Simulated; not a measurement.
# MgO2: energy landscapes, part 2 of 3

The task, for MgO2: look for other minima along an axial (c/a) path and see what random moves of the atoms cost.

DFT PBEsol, scalar-relativistic, plane waves, PAW. Earlier steps stand in the parts before.

### Step 7. At ρ = 1.100

Input file input.yaml:

```yaml
crystal:
  lattice:
    - [1.5342962109, 0.8858263304, 3.6841818713]
    - [-1.5342962109, 0.8858263304, 3.6841818713]
    - [0.0, -1.7716526608, 3.6841818713]
  atoms:
    - { symbol: Mg, position: [0.0, 0.0, 0.0] }
    - { symbol: O, position: [0.4291433728, 0.4291433728, 0.4291433728] }
    - { symbol: O, position: [0.5708566272, 0.5708566272, 0.5708566272] }
basis:
  ecutwfc: 420
kpoints:
  mp_grid: { grid: [12, 12, 12] }
hamiltonian:
  xc: pbesol
scf:
  occupations: { method: gaussian, width: 0.05 }
output:
  forces: true
  stress: true
  eigenvalues: true
```

Command:

```bash
$ dft run input.yaml --threads 1 --pin off --max-ram 2560MiB --backend cpu --events-out ev --progress --plain --runs-dir out
```

Log, cut to the lines that bear on the results:

```text
[...]
SCF converged after 6 iterations
Free energy (F): -3033.429165 eV
[...]
E sigma→0 (E₀):  -3033.429165 eV
Fermi energy:    6.899885 eV
[...]
--- Forces (eV/Å), atoms counted from 1 ---
  atom   1  Mg    -0.00000000     0.00000000    -0.00000000
  atom   2  O      0.00000000     0.00000000     1.64456086
  atom   3  O      0.00000000    -0.00000000    -1.64456086
[...]
--- Stress (GPa, compression-positive) ---
        8.420875       0.000000       0.000000
        0.000000       8.420875      -0.000000
        0.000000      -0.000000     -29.300093
  P = ⅓ Tr σ = -4.1528 GPa (-41.528 kbar)
--- Band table (eV; the first three rows and the last of 189) ---
  k-point 0: bands = ["-66.3635", "-33.3107", "-33.3107", "-33.2903", "-14.1852", "-8.5698", "-1.1803", "3.7217", "3.7217", "5.6693", "5.6693", "10.2980", "11.8745", "18.1181", "19.5413"]
[...]
```

It took 2.8 s on 1 thread of Intel Xeon Platinum 8488C (Sapphire Rapids), shared host; peak memory 0.41 GiB.

### Step 8. Point ρ = 0.960

input.yaml: that of step 7 with these lines changed.

```diff
@@ -2,5 +2,5 @@
   lattice:
-    - [1.5342962109, 0.8858263304, 3.6841818713]
-    - [-1.5342962109, 0.8858263304, 3.6841818713]
-    - [0.0, -1.7716526608, 3.6841818713]
+    - [1.6055223781, 0.9269487772, 3.3645482424]
+    - [-1.6055223781, 0.9269487772, 3.3645482424]
+    - [0.0, -1.8538975543, 3.3645482424]
   atoms:
```

Command:

```bash
$ dft run input.yaml --threads 1 --pin off --max-ram 2560MiB --backend cpu --events-out ev --progress --plain --runs-dir out
```

Log, cut to the lines that bear on the results:

```text
[...]
SCF converged after 6 iterations
Free energy (F): -3033.614650 eV
[...]
E sigma→0 (E₀):  -3033.614650 eV
Fermi energy:    8.568702 eV
[...]
--- Forces (eV/Å), atoms counted from 1 ---
  atom   1  Mg     0.00000000     0.00000000    -0.00000000
  atom   2  O     -0.00000000    -0.00000000    -1.10824229
  atom   3  O      0.00000000     0.00000000     1.10824229
[...]
--- Stress (GPa, compression-positive) ---
       -3.314086       0.000000       0.000000
        0.000000      -3.314086       0.000000
        0.000000       0.000000      14.777103
  P = ⅓ Tr σ = 2.7163 GPa (27.163 kbar)
--- Band table (eV; the first three rows and the last of 189) ---
  k-point 0: bands = ["-66.2302", "-33.2087", "-33.1557", "-33.1557", "-15.1794", "-7.2744", "-1.2141", "3.0949", "3.0949", "6.1162", "6.1162", "11.2040", "12.5691", "19.6009", "21.2950"]
[...]
```

Wall time 2.8 s (1 thread of Intel Xeon Platinum 8488C (Sapphire Rapids), shared host); peak memory 0.41 GiB.

### Step 9. Point ρ = 1.050

input.yaml: that of step 8 with these lines changed.

```diff
@@ -2,5 +2,5 @@
   lattice:
-    - [1.6055223781, 0.9269487772, 3.3645482424]
-    - [-1.6055223781, 0.9269487772, 3.3645482424]
-    - [0.0, -1.8538975543, 3.3645482424]
+    - [1.5582734621, 0.8996696028, 3.5716766711]
+    - [-1.5582734621, 0.8996696028, 3.5716766711]
+    - [0.0, -1.7993392056, 3.5716766711]
   atoms:
```

Command:

```bash
$ dft run input.yaml --threads 1 --pin off --max-ram 2560MiB --backend cpu --events-out ev --progress --plain --runs-dir out
```

Log, cut to the lines that bear on the results:

```text
Warning: RAYON_NUM_THREADS=1 ignored (pool sized by the plan → 1); use --threads N
[...]
Pseudopotentials: kind: paw
Pseudopotential: Mg, paw, valence charge 10, recommended cutoff 420 eV (normal), Mg.paw
Pseudopotential: O, paw, valence charge 6, recommended cutoff 420 eV (normal), O.paw
Functional definition: PBEsol
[...]
Crystal: 3 atoms, lattice volume = 30.043 Å³
[...]
  atom   3  O     -0.00000000     0.00000000    -0.99371557
[...]
--- Stress (GPa, compression-positive) ---
        4.196859       0.000000       0.000000
        0.000000       4.196859       0.000000
        0.000000       0.000000     -15.924997
  P = ⅓ Tr σ = -2.5104 GPa (-25.104 kbar)
--- Band table (eV; the first three rows and the last of 189) ---
  k-point 0: bands = ["-66.2970", "-33.2410", "-33.2375", "-33.2375", "-14.4884", "-8.1533", "-1.2040", "3.5086", "3.5086", "5.7871", "5.7871", "11.0422", "11.6428", "18.5173", "20.1246"]
[...]
```

Run time: 2.9 s. Hardware: 1 thread of Intel Xeon Platinum 8488C (Sapphire Rapids), shared host; peak memory 0.41 GiB.

### Step 10. At ρ = 0.800

input.yaml: that of step 9 with these lines changed.

```diff
@@ -2,5 +2,5 @@
   lattice:
-    - [1.5582734621, 0.8996696028, 3.5716766711]
-    - [-1.5582734621, 0.8996696028, 3.5716766711]
-    - [0.0, -1.7993392056, 3.5716766711]
+    - [1.7061221131, 0.9850300613, 2.9794716843]
+    - [-1.7061221131, 0.9850300613, 2.9794716843]
+    - [0.0, -1.9700601225, 2.9794716843]
   atoms:
```

Command:

```bash
$ dft run input.yaml --threads 1 --pin off --max-ram 2560MiB --backend cpu --events-out ev --progress --plain --runs-dir out
```

Log, cut to the lines that bear on the results:

```text
[...]
SCF converged after 6 iterations
Free energy (F): -3032.185873 eV
[...]
E sigma→0 (E₀):  -3032.185873 eV
Fermi energy:    9.318032 eV
[...]
--- Forces (eV/Å), atoms counted from 1 ---
  atom   1  Mg    -0.00000000    -0.00000000     0.00000000
  atom   2  O     -0.00000000    -0.00000000    -9.79604312
  atom   3  O     -0.00000000     0.00000000     9.79604312
[...]
--- Stress (GPa, compression-positive) ---
      -14.112029       0.000000       0.000000
        0.000000     -14.112029       0.000000
        0.000000       0.000000      95.471943
  P = ⅓ Tr σ = 22.4160 GPa (224.160 kbar)
--- Band table (eV; the first three rows and the last of 189) ---
  k-point 0: bands = ["-66.3424", "-33.3903", "-33.2328", "-33.2328", "-17.0585", "-5.2975", "-1.1400", "2.2049", "2.2049", "7.1461", "7.1461", "10.5726", "15.9087", "19.9477", "19.9477"]
[...]
```

It took 2.7 s on 1 thread of Intel Xeon Platinum 8488C (Sapphire Rapids), shared host; peak memory 0.38 GiB.

### Step 11. Point ρ = 1.300

input.yaml: that of step 10 with these lines changed.

```diff
@@ -2,5 +2,5 @@
   lattice:
-    - [1.7061221131, 0.9850300613, 2.9794716843]
-    - [-1.7061221131, 0.9850300613, 2.9794716843]
-    - [0.0, -1.9700601225, 2.9794716843]
+    - [1.4511946104, 0.837847599, 4.1182070016]
+    - [-1.4511946104, 0.837847599, 4.1182070016]
+    - [0.0, -1.675695198, 4.1182070016]
   atoms:
```

Command:

```bash
$ dft run input.yaml --threads 1 --pin off --max-ram 2560MiB --backend cpu --events-out ev --progress --plain --runs-dir out
```

Log, cut to the lines that bear on the results:

```text
Warning: RAYON_NUM_THREADS=1 ignored (pool sized by the plan → 1); use --threads N
[...]
Pseudopotentials: kind: paw
Pseudopotential: Mg, paw, valence charge 10, recommended cutoff 420 eV (normal), Mg.paw
Pseudopotential: O, paw, valence charge 6, recommended cutoff 420 eV (normal), O.paw
Functional definition: PBEsol
[...]
Crystal: 3 atoms, lattice volume = 30.043 Å³
[...]
  atom   3  O     -0.00000000    -0.00000000    -2.01541342
[...]
--- Stress (GPa, compression-positive) ---
       23.689657       0.000000       0.000000
        0.000000      23.689657      -0.000000
        0.000000      -0.000000     -60.588350
  P = ⅓ Tr σ = -4.4030 GPa (-44.030 kbar)
--- Band table (eV; the first three rows and the last of 189) ---
  k-point 0: bands = ["-66.7481", "-33.7088", "-33.7088", "-33.6214", "-13.3667", "-9.8238", "-0.9919", "4.4908", "4.4908", "5.5235", "5.5235", "7.9685", "12.3812", "17.3947", "17.9593"]
[...]
```

It took 2.5 s on 1 thread of Intel Xeon Platinum 8488C (Sapphire Rapids), shared host; peak memory 0.4 GiB.

### Step 12. Results of the scan

The scan, with free energies counted from the undisturbed cell:

```
    ρ  ΔE (meV/atom)  pressure (GPa)  gap on the mesh (eV)  space group
0.800          491.5            22.4                  1.45         R-3m
0.850          255.1            14.5                  2.22         R-3m
0.920           64.9             6.2                  3.01         R-3m
0.960           15.2             2.7                  3.07         R-3m
1.000            0.0             0.0                  2.48         R-3m
1.050           20.7            -2.5                  1.74         R-3m
1.100           77.1            -4.2                  1.07         R-3m
1.200          267.2            -5.4                  0.00         R-3m
1.300          520.5            -4.4                  0.00         R-3m
```

Where the gap reads zero, the mesh chosen for the insulator is on the coarse side.

### Step 13. Zero of energy

The cell is repeated 4 times, 12 atoms in all. Reference values: F = -12134.6415 eV; pressure -0.01 GPa; largest force 0.000 eV/Å; gap on the mesh 2.48 eV. It was computed beforehand with the settings of the runs below.

### Step 14. The scan: rattled cells

All atoms are moved at random with no net shift, in some cells together with a random strain.

(Part 2 of 3 ends here.)
